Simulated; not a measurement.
# Zr5Pt3: relaxation and properties

The task, for Zr5Pt3: find the equilibrium cell.

Method: DFT PBE, scalar-relativistic, plane waves, PAW.

## Step 1: The system as given

The structure is hexagonal, space group P6_3/mcm (No. 193). The conventional cell has a = 8.182 Å, b = 8.182 Å, c = 5.384 Å, α = 90.00°, β = 90.00°, γ = 120.00°. Around Zr (site symmetry 32) lie 2 Zr at 2.69 Å and 6 Pt at 2.85 Å. Zr (site symmetry m2m) has 5 Pt at 2.84 to 2.97 Å as nearest neighbours. Pt (site symmetry m2m) is surrounded by 9 Zr at 2.84 to 2.97 Å and 2 Pt at 3.17 Å.

Coordinates:

```
Zr Pt
1.0
     8.18200    0.00000    0.00000
    -4.09100    7.08582    0.00000
     0.00000    0.00000    5.38400
Zr Pt
10 6
Direct
  0.33333 0.66667 0.50000
  0.66667 0.33333 0.50000
  0.66667 0.33333 0.00000
  0.33333 0.66667 0.00000
  0.75700 0.00000 0.25000
  0.00000 0.75700 0.25000
  0.24300 0.24300 0.25000
  0.24300 0.00000 0.75000
  0.00000 0.24300 0.75000
  0.75700 0.75700 0.75000
  0.39737 0.00000 0.25000
  0.00000 0.39737 0.25000
  0.60263 0.60263 0.25000
  0.60263 0.00000 0.75000
  0.00000 0.60263 0.75000
  0.39737 0.39737 0.75000
```

(A quick probe on a coarse mesh, which set the mesh and smearing, is not shown.)

## Step 3: Full relaxation

File input.yaml:

```yaml
crystal:
  lattice:
    - [8.182, 0.0, 0.0]
    - [-4.091, 7.08581985, 0.0]
    - [0.0, 0.0, 5.384]
  atoms:
    - { symbol: Zr, position: [0.33333333, 0.66666667, 0.5] }
    - { symbol: Zr, position: [0.66666667, 0.33333333, 0.5] }
    - { symbol: Zr, position: [0.66666667, 0.33333333, 0.0] }
    - { symbol: Zr, position: [0.33333333, 0.66666667, 0.0] }
    - { symbol: Zr, position: [0.75700087, 0.0, 0.25] }
    - { symbol: Zr, position: [0.0, 0.75700087, 0.25] }
    - { symbol: Zr, position: [0.24299913, 0.24299913, 0.25] }
    - { symbol: Zr, position: [0.24299913, 0.0, 0.75] }
    - { symbol: Zr, position: [0.0, 0.24299913, 0.75] }
    - { symbol: Zr, position: [0.75700087, 0.75700087, 0.75] }
    - { symbol: Pt, position: [0.39737497, 0.0, 0.25] }
    - { symbol: Pt, position: [0.0, 0.39737497, 0.25] }
    - { symbol: Pt, position: [0.60262503, 0.60262503, 0.25] }
    - { symbol: Pt, position: [0.60262503, 0.0, 0.75] }
    - { symbol: Pt, position: [0.0, 0.60262503, 0.75] }
    - { symbol: Pt, position: [0.39737497, 0.39737497, 0.75] }
basis:
  ecutwfc: 420
kpoints:
  mp_grid: { grid: [6, 6, 8] }
hamiltonian:
  xc: pbe
scf:
  occupations: { method: gaussian, width: 0.1 }
output:
  forces: true
  stress: true
  eigenvalues: true
  write_density: true
  write_potential: true
  elf: true
  volumetric_format: npy
relax:
  adjacent_minimum: "off"
  f_tol: 0.005
  max_steps: 80
  cell: { stress_tol: 0.05 }
```

The run is started by

```sh
dft run input.yaml --threads 4 --pin off --max-ram 10240MiB --backend cpu --events-out ev --progress --plain --runs-dir out
```

**Question.** What will these runs give? Wanted: relaxed cell; volume; formation energy.

As calculated:

```
                                                               quantity                                                                       value
                                                           relaxed cell  a = 8.283 Å, b = 8.283 Å, c = 5.405 Å, α = 90.00°, β = 90.00°, γ = 120.00°
                                                   space group (0.01 Å)                                                          P6_3/mcm (No. 193)
                                                                 volume                                                               20.07 Å³/atom
formation energy (elements from runs with the same settings, not shown)                                                               -0.83 eV/atom
```

Relaxation raised the volume by 2.9 %. Against the measured lattice constant a of Zr5Pt3, 8.182 Å (300 K; powder; “Fully-gapped superconducting state in interstitial-carbon-doped Zr5Pt3”, 2022, arxiv:2207.00145), the calculated 8.283 Å is off by +1.2 %. A measured lattice constant c of Zr5Pt3 is 5.384 Å (300 K; powder; “Fully-gapped superconducting state in interstitial-carbon-doped Zr5Pt3”, 2022, arxiv:2207.00145); the calculated 5.405 Å misses it by +0.4 %. That is the cell relaxed with PBE, without thermal expansion or zero-point motion. The runs treat Pt without spin-orbit coupling.

**Sources of the measured values.**

“Fully-gapped superconducting state in interstitial-carbon-doped Zr5Pt3”, 2022, arxiv:2207.00145 reports, for a powder of Zr5Pt3 at 300 K: lattice constant a 8.182 ± 0.003 Å; lattice constant c 5.384 ± 0.002 Å.

Wall time of the runs with 16 atoms in the input: PBE single point, 23 s; PBE cell relaxation, 8.2 min. They ran on 4 threads of AMD EPYC (Zen 3). Each time covers all that its run computed. The hosts were shared, so the times are rough. The program was a development build.
